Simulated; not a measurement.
# CHBFNO: a spread of methods and bases

Aim: run CHBFNO under a spread of inputs, and see what each costs and gives.

Computed with an electronic-structure code, Gaussian basis. Level: the settings change from run to run.

**1. The molecule**

The geometry comes from an earlier relaxation with PBE0-D4 in a triple-zeta def2 set; it is a stationary point.

SMILES `N=C1OB1F`, 6 atoms, charge 0, spin multiplicity 1.

Atoms are counted from 1 here; the program's logs count them from 0.

Bond lengths: N1–C2 1.233 Å, N1–H6 1.017 Å, C2–O3 1.477 Å, C2–B4 1.486 Å, O3–B4 1.341 Å, B4–F5 1.298 Å. Angles: C2–N1–H6 111.5°, N1–C2–O3 126.3°, N1–C2–B4 179.9°, O3–C2–B4 53.8°, C2–O3–B4 63.4°, C2–B4–O3 62.7°, C2–B4–F5 159.4°, O3–B4–F5 137.9°.

**2. B3LYP/def2-TZVP**

Set apart from the defaults: charge +1, multiplicity 2, density fitting with def2-universal-jkfit, a grid of angular degree 47.

File in.yaml:

```yaml
crystal:
  periodic: [false, false, false]
  atoms:
    - {symbol: N, position_ang: [-0.440126, 0.291758, 1.502043]}
    - {symbol: C, position_ang: [-0.119202, 0.073724, 0.331894]}
    - {symbol: O, position_ang: [-0.845759, 0.524003, -0.872193]}
    - {symbol: B, position_ang: [0.270454, -0.190848, -1.077109]}
    - {symbol: F, position_ang: [0.955582, -0.639498, -2.084047]}
    - {symbol: H, position_ang: [0.221151, -0.123139, 2.153212]}
basis:
  gaussian: {orbitals: def2-TZVP, fitting: {mean_field: def2-universal-jkfit}, final_grid: {core_spheres: 20, valence_spheres: 16, degree: 47}}
total_charge: 1
magnetization: {spin_polarized: true, initial_magnetization: 1}
hamiltonian: {xc: {name: B3LYP}}
```

Launch:

```
$ dft run in.yaml --threads 2 --pin off --events-out ev --progress --plain --max-ram 4352MiB
```

Log:

```text
Functional definition: B3LYP
  name "B3LYP"
  cite "Stephens, Devlin, Chabalowski & Frisch, J. Phys. Chem. 98, 11623 (1994) doi:10.1021/j100096a001"
  cite "Becke, Phys. Rev. A 38, 3098 (1988) doi:10.1103/PhysRevA.38.3098"
  cite "Lee, Yang & Parr, Phys. Rev. B 37, 785 (1988) doi:10.1103/PhysRevB.37.785"
  cite "Vosko, Wilk & Nusair, Can. J. Phys. 58, 1200 (1980) doi:10.1139/p80-159"
  parameter a0 = 0.2
  parameter ax = 0.72
  parameter ac = 0.81
  exchange = (1 - a0 - ax)*slater_x + ax*b88_x + a0*exact_x
  correlation = (1 - ac)*vwn_rpa_c + ac*lyp_c
399 factors; integrals over basis functions are off by at most 1.6e0 eV
mean field evaluation 1: about -7966.8658 eV, gradient 5.8e1 eV
mean field evaluation 2: about -7949.8930 eV, gradient 9.1e1 eV
mean field evaluation 4: about -7976.3687 eV, gradient 1.1e1 eV
mean field evaluation 8: about -7976.8256 eV, gradient 1.4e-1 eV
mean field evaluation 16: about -7976.8275 eV, gradient 4.9e-4 eV
mean field -7976.82751612 eV, -293.1430043295 hartree, gradient 5.1e-5 eV, S^2 0.760620; 2 other end points of the search recorded, 0 dependent functions left out
reference -7976.82771103 eV, -293.1430114924 hartree; 18, 17 occupied and 143, 144 virtual orbitals, 399 factors
Total energy: -7976.82771103 eV, -293.1430114924 hartree
```

It took 6.5 s on 2 threads of Arm Neoverse V1, shared host; peak memory 0.25 GiB.

⟨S²⟩ 0.761.

**3. r2SCAN/aug-cc-pVDZ**

Options: atoms shaken by 0.03 Å, high accuracy, the search for lower states set to full.

File in.yaml:

```yaml
crystal:
  periodic: [false, false, false]
  atoms:
    - {symbol: N, position_ang: [-0.460499, 0.313270, 1.487161]}
    - {symbol: C, position_ang: [-0.169475, 0.083173, 0.369995]}
    - {symbol: O, position_ang: [-0.866688, 0.561074, -0.871976]}
    - {symbol: B, position_ang: [0.207622, -0.181651, -1.112279]}
    - {symbol: F, position_ang: [0.952680, -0.646305, -2.028068]}
    - {symbol: H, position_ang: [0.181938, -0.083337, 2.144716]}
basis:
  gaussian: {orbitals: aug-cc-pVDZ}
hamiltonian: {xc: {name: r2SCAN}}
accuracy: high
scf: {lower_state_search: full}
output: {forces: true}
```

The command is unchanged.

Log, cut to the lines that bear on the results:

```text
Functional definition: r2SCAN
  name "r2SCAN"
  cite "Furness, Kaplan, Ning, Perdew & Sun, J. Phys. Chem. Lett. 11, 8208 (2020) doi:10.1021/acs.jpclett.0c02405"
  cite "Furness, Kaplan, Ning, Perdew & Sun, J. Phys. Chem. Lett. 11, 9248 (2020) doi:10.1021/acs.jpclett.0c03077"
  parent r2scan
[...]
2393 factors; integrals over basis functions are off by at most 3.1e-9 eV
[...]
mean field -7980.76236230 eV, -293.2876072595 hartree, gradient 5.8e-8 eV, S^2 0.000000; 0 other end points of the search recorded, 0 dependent functions left out
[...]
reference -7980.76236497 eV, -293.2876073578 hartree; 18, 18 occupied and 106, 106 virtual orbitals, 2393 factors
Total energy: -7980.76236497 eV, -293.2876073578 hartree
Atom 0 at    -0.460499     0.313270     1.487161 Å, force    -2.189238     1.700461     5.227324 eV/Å
Atom 1 at    -0.169475     0.083173     0.369995 Å, force     2.762707    -2.013407    -6.704891 eV/Å
Atom 2 at    -0.866688     0.561074    -0.871976 Å, force    -1.608282     1.010427    -0.842828 eV/Å
Atom 3 at     0.207622    -0.181651    -1.112279 Å, force    -0.569218     0.462858     3.737755 eV/Å
Atom 4 at     0.952680    -0.646305    -2.028068 Å, force     1.166822    -0.795326    -2.081792 eV/Å
Atom 5 at     0.181938    -0.083337     2.144716 Å, force     0.437210    -0.365012     0.664431 eV/Å
Dipole moment:     0.376949    -0.262913     0.032795 e Å
```

It took 13 s on 2 threads of Arm Neoverse V1, shared host; peak memory 0.42 GiB.

Largest force 7.526 eV/Å, dipole 2.21 D.

**4. revPBE/STO-3G**

Set apart from the defaults: atoms shaken by 0.08 Å, D3(BJ) dispersion, the search for lower states set to off.

File in.yaml:

```yaml
crystal:
  periodic: [false, false, false]
  atoms:
    - {symbol: N, position_ang: [-0.508765, 0.259163, 1.708860]}
    - {symbol: C, position_ang: [-0.133779, -0.020699, 0.391219]}
    - {symbol: O, position_ang: [-0.781400, 0.566933, -0.908951]}
    - {symbol: B, position_ang: [0.258024, -0.255770, -1.038227]}
    - {symbol: F, position_ang: [1.080280, -0.688587, -2.111715]}
    - {symbol: H, position_ang: [0.272470, -0.077395, 2.361259]}
basis:
  gaussian: {orbitals: STO-3G}
hamiltonian: {xc: {name: revPBE}, dispersion: d3bj}
scf: {lower_state_search: off}
```

The command is unchanged.

Log, cut to the lines that bear on the results:

```text
Functional definition: revPBE
  name "revPBE"
  cite "Zhang & Yang, Phys. Rev. Lett. 80, 890 (1998) doi:10.1103/PhysRevLett.80.890"
  cite "Perdew, Burke & Ernzerhof, Phys. Rev. Lett. 77, 3865 (1996) doi:10.1103/PhysRevLett.77.3865"
[...]
366 factors; integrals over basis functions are off by at most 5.3e-5 eV
[...]
mean field -7873.08110475 eV, -289.3303940336 hartree, gradient 4.7e-6 eV, S^2 0.000000; 0 other end points of the search recorded, 0 dependent functions left out
reference -7873.08112307 eV, -289.3303947068 hartree; 18, 18 occupied and 8, 8 virtual orbitals, 366 factors
Total energy: -7873.29884079 eV, -289.3383956854 hartree
Checks for a lower state left out: stability, starts, cluster_reference, orbital_swaps, neighbouring_geometries, increment
```

Run time: 0.3 s. Hardware: 2 threads of Arm Neoverse V1, shared host.

**5. B3LYP/ANO-RCC-VTZP**

Options: charge -1, multiplicity 2, density fitting with def2-universal-jkfit.

File in.yaml:

```yaml
crystal:
  periodic: [false, false, false]
  atoms:
    - {symbol: N, position_ang: [-0.440126, 0.291758, 1.502043]}
    - {symbol: C, position_ang: [-0.119202, 0.073724, 0.331894]}
    - {symbol: O, position_ang: [-0.845759, 0.524003, -0.872193]}
    - {symbol: B, position_ang: [0.270454, -0.190848, -1.077109]}
    - {symbol: F, position_ang: [0.955582, -0.639498, -2.084047]}
    - {symbol: H, position_ang: [0.221151, -0.123139, 2.153212]}
basis:
  gaussian: {orbitals: ANO-RCC-VTZP, fitting: {mean_field: def2-universal-jkfit}}
total_charge: -1
magnetization: {spin_polarized: true, initial_magnetization: 1}
hamiltonian: {xc: {name: B3LYP}}
output: {forces: true}
```

Same command.

Log, cut to the lines that bear on the results:

```text
Functional definition: B3LYP
  name "B3LYP"
  cite "Stephens, Devlin, Chabalowski & Frisch, J. Phys. Chem. 98, 11623 (1994) doi:10.1021/j100096a001"
  cite "Becke, Phys. Rev. A 38, 3098 (1988) doi:10.1103/PhysRevA.38.3098"
  cite "Lee, Yang & Parr, Phys. Rev. B 37, 785 (1988) doi:10.1103/PhysRevB.37.785"
  cite "Vosko, Wilk & Nusair, Can. J. Phys. 58, 1200 (1980) doi:10.1139/p80-159"
[...]
399 factors; integrals over basis functions are off by at most 8.9e-1 eV
[...]
mean field -7992.37028710 eV, -293.7141906278 hartree, gradient 1.4e-5 eV, S^2 0.751791; 3 other end points of the search recorded, 0 dependent functions left out
[...]
reference -7992.37051355 eV, -293.7141989495 hartree; 19, 18 occupied and 145, 146 virtual orbitals, 399 factors
Total energy: -7992.37051355 eV, -293.7141989495 hartree
Relativity: scalar
Atom 0 at    -0.440126     0.291758     1.502043 Å, force    -0.802152     0.550862     1.872546 eV/Å
Atom 1 at    -0.119202     0.073724     0.331894 Å, force     1.979983    -1.291161    -1.997677 eV/Å
Atom 2 at    -0.845759     0.524003    -0.872193 Å, force    -2.289789     1.627040    -1.367276 eV/Å
Atom 3 at     0.270454    -0.190848    -1.077109 Å, force    -0.094653    -0.490448     2.939773 eV/Å
Atom 4 at     0.955582    -0.639498    -2.084047 Å, force     1.013385    -0.349654    -1.620113 eV/Å
Atom 5 at     0.221151    -0.123139     2.153212 Å, force     0.193227    -0.046640     0.172747 eV/Å
Dipole moment:     0.207824    -0.118829    -1.365275 e Å
```

It took 17 s on 2 threads of Arm Neoverse V1, shared host; peak memory 0.29 GiB.

Largest force 3.124 eV/Å, ⟨S²⟩ 0.752.

**6. CCSD(T)/pcseg-2**

Options: unrestricted orbitals, density fitting with def2-universal-jkfit.

in.yaml: that of step 5 with these lines changed.

```diff
@@ -10,6 +10,5 @@
 basis:
-  gaussian: {orbitals: ANO-RCC-VTZP, fitting: {mean_field: def2-universal-jkfit}}
-total_charge: -1
-magnetization: {spin_polarized: true, initial_magnetization: 1}
-hamiltonian: {xc: {name: B3LYP}}
-output: {forces: true}
+  gaussian: {orbitals: pcseg-2, fitting: {mean_field: def2-universal-jkfit}}
+magnetization: {spin_polarized: true, initial_magnetization: 0}
+hamiltonian: {xc: {name: HF}}
+correlation: {method: ccsd_t}
```

Same command.

Log, cut to the lines that bear on the results:

```text
Functional definition: HF
  name "HF"
  cite "Fock, Z. Phys. 61, 126 (1930) doi:10.1007/BF01340294"
  parent pbe
[...]
399 factors; integrals over basis functions are off by at most 8.8e-1 eV
[...]
mean field -7946.27261127 eV, -292.0201322872 hartree, gradient 2.2e-6 eV, S^2 0.000000; 2 other end points of the search recorded, 0 dependent functions left out
5 core orbitals not correlated: weight in the atoms' cores, before any rotation towards them, 1.000 or more for the frozen orbitals, at most 0.000 for the correlated occupied ones
reference -7946.27261127 eV, -292.0201322872 hartree; 13, 13 occupied and 146, 146 virtual orbitals, 399 factors
second order -24.64215738 eV of doubles, -0.00000000 eV of singles
cycle   1  -23.97730149 eV  change    6.6e-1 eV  update   1.3e-1
[...]
cycle  10  -24.74670169 eV  change    1.1e-5 eV  update   1.6e-5
perturbative correction -1.07683547 eV, -0.0395729735 hartree
Total energy: -7972.09614843 eV, -292.9691297739 hartree
```

Wall time 2.9 min (2 threads of Arm Neoverse V1, shared host); peak memory 3.1 GiB.

⟨S²⟩ 0.000, T1 0.016.

**7. r2SCANh/cc-pVDZ**

Set apart from the defaults: D3(BJ) dispersion.

in.yaml: that of step 6 with these lines changed.

```diff
@@ -10,5 +10,4 @@
 basis:
-  gaussian: {orbitals: pcseg-2, fitting: {mean_field: def2-universal-jkfit}}
-magnetization: {spin_polarized: true, initial_magnetization: 0}
-hamiltonian: {xc: {name: HF}}
-correlation: {method: ccsd_t}
+  gaussian: {orbitals: cc-pVDZ}
+hamiltonian: {xc: {name: r2SCANh}, dispersion: d3bj}
+output: {forces: true}
```

Same command.

Log, cut to the lines that bear on the results:

```text
Warning: the engine holds no damping parameters fitted to this dispersion correction and functional, so the run takes those fitted to r2scanh beside the three-body term, which d3bj leaves out (hamiltonian.dispersion, under Limitations)
Functional definition: r2SCANh
  name "r2SCANh"
  cite "Bursch, Neugebauer, Ehlert & Grimme, J. Chem. Phys. 156, 134105 (2022) doi:10.1063/5.0086040"
  cite "Furness, Kaplan, Ning, Perdew & Sun, J. Phys. Chem. Lett. 11, 8208 (2020) doi:10.1021/acs.jpclett.0c02405"
  cite "Furness, Kaplan, Ning, Perdew & Sun, J. Phys. Chem. Lett. 11, 9248 (2020) doi:10.1021/acs.jpclett.0c03077"
  parent r2scan
[...]
699 factors; integrals over basis functions are off by at most 1.1e-3 eV
[...]
mean field -7980.03121998 eV, -293.2607382749 hartree, gradient 1.6e-5 eV, S^2 0.000000; 0 other end points of the search recorded, 0 dependent functions left out
[...]
reference -7980.03122682 eV, -293.2607385260 hartree; 18, 18 occupied and 57, 57 virtual orbitals, 699 factors
Total energy: -7980.05471186 eV, -293.2616015855 hartree
Atom 0 at    -0.440126     0.291758     1.502043 Å, force    -0.554446     0.360100     0.565330 eV/Å
Atom 1 at    -0.119202     0.073724     0.331894 Å, force     0.609805    -0.391670    -0.207736 eV/Å
Atom 2 at    -0.845759     0.524003    -0.872193 Å, force    -0.527358     0.332514    -0.380083 eV/Å
Atom 3 at     0.270454    -0.190848    -1.077109 Å, force     0.005728     0.000751     0.394934 eV/Å
Atom 4 at     0.955582    -0.639498    -2.084047 Å, force     0.249182    -0.164448    -0.477018 eV/Å
Atom 5 at     0.221151    -0.123139     2.153212 Å, force     0.217090    -0.137246     0.104574 eV/Å
Dipole moment:     0.386646    -0.246175     0.059848 e Å
```

It took 2.3 s on 2 threads of Arm Neoverse V1, shared host.

Largest force 0.870 eV/Å, dipole 2.22 D.

**8. wPBEh/cc-pVDZ**

This run has atoms shaken by 0.03 Å, high accuracy.

File in.yaml:

```yaml
crystal:
  periodic: [false, false, false]
  atoms:
    - {symbol: N, position_ang: [-0.472712, 0.286539, 1.542526]}
    - {symbol: C, position_ang: [-0.120260, 0.105731, 0.325771]}
    - {symbol: O, position_ang: [-0.870849, 0.479294, -0.840304]}
    - {symbol: B, position_ang: [0.318613, -0.151950, -1.086014]}
    - {symbol: F, position_ang: [0.924881, -0.656007, -2.075913]}
    - {symbol: H, position_ang: [0.241294, -0.118101, 2.170009]}
basis:
  gaussian: {orbitals: cc-pVDZ}
hamiltonian: {xc: {name: wPBEh}}
accuracy: high
```

Launched as before.

Log, cut to the lines that bear on the results:

```text
Functional definition: wPBEh
  name "wPBEh"
  cite "Heyd, Scuseria & Ernzerhof, J. Chem. Phys. 118, 8207 (2003) doi:10.1063/1.1564060"
  cite "Krukau, Vydrov, Izmaylov & Scuseria, J. Chem. Phys. 125, 224106 (2006) doi:10.1063/1.2404663"
  cite "Heyd & Scuseria, J. Chem. Phys. 120, 7274 (2004) doi:10.1063/1.1668634"
  cite "Ernzerhof & Perdew, J. Chem. Phys. 109, 3313 (1998) doi:10.1063/1.476928"
  cite "Perdew, Burke & Ernzerhof, Phys. Rev. Lett. 77, 3865 (1996) doi:10.1103/PhysRevLett.77.3865"
  parent pbe
[...]
1639 factors; integrals over basis functions are off by at most 2.7e-9 eV
87 factors; integrals over basis functions are off by at most 1.0e-9 eV
[...]
mean field -7976.39446556 eV, -293.1270900149 hartree, gradient 3.7e-8 eV, S^2 0.000000; 0 other end points of the search recorded, 0 dependent functions left out
reference -7976.39446833 eV, -293.1270901169 hartree; 18, 18 occupied and 57, 57 virtual orbitals, 1639 factors
Total energy: -7976.39446833 eV, -293.1270901169 hartree
```

Wall time 3.1 s (2 threads of Arm Neoverse V1, shared host).

**9. r2SCAN0/def2-mTZVP**

This run has unrestricted orbitals, atoms shaken by 0.03 Å, D3(BJ) with three-body dispersion, high accuracy.

File in.yaml:

```yaml
crystal:
  periodic: [false, false, false]
  atoms:
    - {symbol: N, position_ang: [-0.447060, 0.277697, 1.462254]}
    - {symbol: C, position_ang: [-0.093342, 0.030615, 0.312897]}
    - {symbol: O, position_ang: [-0.858746, 0.536646, -0.888578]}
    - {symbol: B, position_ang: [0.252103, -0.177026, -1.018990]}
    - {symbol: F, position_ang: [0.968253, -0.633437, -2.081000]}
    - {symbol: H, position_ang: [0.250254, -0.091300, 2.143836]}
basis:
  gaussian: {orbitals: def2-mTZVP}
magnetization: {spin_polarized: true, initial_magnetization: 0}
hamiltonian: {xc: {name: r2SCAN0}, dispersion: d3bjatm}
accuracy: high
output: {forces: true}
```

The command is unchanged.

Log, cut to the lines that bear on the results:

```text
Functional definition: r2SCAN0
  name "r2SCAN0"
  cite "Bursch, Neugebauer, Ehlert & Grimme, J. Chem. Phys. 156, 134105 (2022) doi:10.1063/5.0086040"
  cite "Furness, Kaplan, Ning, Perdew & Sun, J. Phys. Chem. Lett. 11, 8208 (2020) doi:10.1021/acs.jpclett.0c02405"
  cite "Furness, Kaplan, Ning, Perdew & Sun, J. Phys. Chem. Lett. 11, 9248 (2020) doi:10.1021/acs.jpclett.0c03077"
  parent r2scan
[...]
1997 factors; integrals over basis functions are off by at most 4.7e-9 eV
[...]
mean field -7981.56004110 eV, -293.3169214147 hartree, gradient 3.0e-8 eV, S^2 0.000000; 0 other end points of the search recorded, 0 dependent functions left out
[...]
reference -7981.56004298 eV, -293.3169214837 hartree; 18, 18 occupied and 85, 85 virtual orbitals, 1997 factors
Total energy: -7981.58597707 eV, -293.3178745439 hartree
Atom 0 at    -0.447060     0.277697     1.462254 Å, force     1.154040    -0.511630     1.004182 eV/Å
Atom 1 at    -0.093342     0.030615     0.312897 Å, force    -1.536198     1.143456     3.269000 eV/Å
Atom 2 at    -0.858746     0.536646    -0.888578 Å, force     0.592327    -0.533825     0.120143 eV/Å
Atom 3 at     0.252103    -0.177026    -1.018990 Å, force     1.733429    -1.079535    -5.886732 eV/Å
Atom 4 at     0.968253    -0.633437    -2.081000 Å, force    -1.134081     0.728181     2.097869 eV/Å
Atom 5 at     0.250254    -0.091300     2.143836 Å, force    -0.809518     0.253354    -0.604462 eV/Å
Dipole moment:     0.409670    -0.244609     0.236603 e Å
```

Wall time 15 s (2 threads of Arm Neoverse V1, shared host); peak memory 0.59 GiB.

Largest force 6.231 eV/Å, dipole 2.56 D, ⟨S²⟩ 0.000.

**10. PBEsol/6-31G**

Options: charge +1, multiplicity 2, D3(BJ) dispersion.

File in.yaml:

```yaml
crystal:
  periodic: [false, false, false]
  atoms:
    - {symbol: N, position_ang: [-0.440126, 0.291758, 1.502043]}
    - {symbol: C, position_ang: [-0.119202, 0.073724, 0.331894]}
    - {symbol: O, position_ang: [-0.845759, 0.524003, -0.872193]}
    - {symbol: B, position_ang: [0.270454, -0.190848, -1.077109]}
    - {symbol: F, position_ang: [0.955582, -0.639498, -2.084047]}
    - {symbol: H, position_ang: [0.221151, -0.123139, 2.153212]}
basis:
  gaussian: {orbitals: 6-31G}
total_charge: 1
magnetization: {spin_polarized: true, initial_magnetization: 1}
hamiltonian: {xc: {name: PBEsol}, dispersion: d3bj}
output: {forces: true}
```

Same command.

Log, cut to the lines that bear on the results:

```text
Functional definition: PBEsol
  name "PBEsol"
  cite "Perdew et al., Phys. Rev. Lett. 100, 136406 (2008) doi:10.1103/PhysRevLett.100.136406"
  cite "Perdew, Burke & Ernzerhof, Phys. Rev. Lett. 77, 3865 (1996) doi:10.1103/PhysRevLett.77.3865"
  parent pbesol
[...]
567 factors; integrals over basis functions are off by at most 2.0e-4 eV
[...]
mean field -7934.43322839 eV, -291.5850429913 hartree, gradient 1.3e-5 eV, S^2 0.753860; 1 other end points of the search recorded, 0 dependent functions left out
[...]
reference -7934.43324630 eV, -291.5850436496 hartree; 18, 17 occupied and 29, 30 virtual orbitals, 567 factors
Total energy: -7934.46408106 eV, -291.5861768062 hartree
Atom 0 at    -0.440126     0.291758     1.502043 Å, force     1.687403    -1.081920    -0.414855 eV/Å
Atom 1 at    -0.119202     0.073724     0.331894 Å, force    -2.624551     1.691465     1.421667 eV/Å
Atom 2 at    -0.845759     0.524003    -0.872193 Å, force    -1.311326     0.839655     0.230315 eV/Å
Atom 3 at     0.270454    -0.190848    -1.077109 Å, force     1.763310    -1.166302    -3.626344 eV/Å
Atom 4 at     0.955582    -0.639498    -2.084047 Å, force     0.582455    -0.370022     0.161528 eV/Å
Atom 5 at     0.221151    -0.123139     2.153212 Å, force    -0.097291     0.087124     2.227689 eV/Å
Dipole moment:     0.228637    -0.137208     0.781980 e Å
```

Wall time 1.4 s (2 threads of Arm Neoverse V1, shared host).

Largest force 4.198 eV/Å, ⟨S²⟩ 0.754.

**11. The runs in one table**

```tsv
level	charge	multiplicity	geometry	functions	energy (eV)	time
B3LYP/def2-TZVP	1	2	relaxed	161	-7976.828	6.5 s
r2SCAN/aug-cc-pVDZ	0	1	shaken	124	-7980.762	13 s
revPBE/STO-3G	0	1	shaken	26	-7873.299	0.3 s
B3LYP/ANO-RCC-VTZP	-1	2	relaxed	164	-7992.371	17 s
CCSD(T)/pcseg-2	0	1	relaxed	164	-7972.096	2.9 min
r2SCANh/cc-pVDZ	0	1	relaxed	75	-7980.055	2.3 s
wPBEh/cc-pVDZ	0	1	shaken	75	-7976.394	3.1 s
r2SCAN0/def2-mTZVP	0	1	shaken	103	-7981.586	15 s
PBEsol/6-31G	1	2	relaxed	47	-7934.464	1.4 s
```

**12. Outcome**

```
                                         quantity                     value
                                             runs                         9
                                         quickest      revPBE/STO-3G, 0.3 s
                                          slowest  CCSD(T)/pcseg-2, 2.9 min
spread of total energies, same state and geometry                    8.0 eV
```

Run time spans a factor of 580, from revPBE/STO-3G to CCSD(T)/pcseg-2. The jobs differ in tasks and options as well as level. 
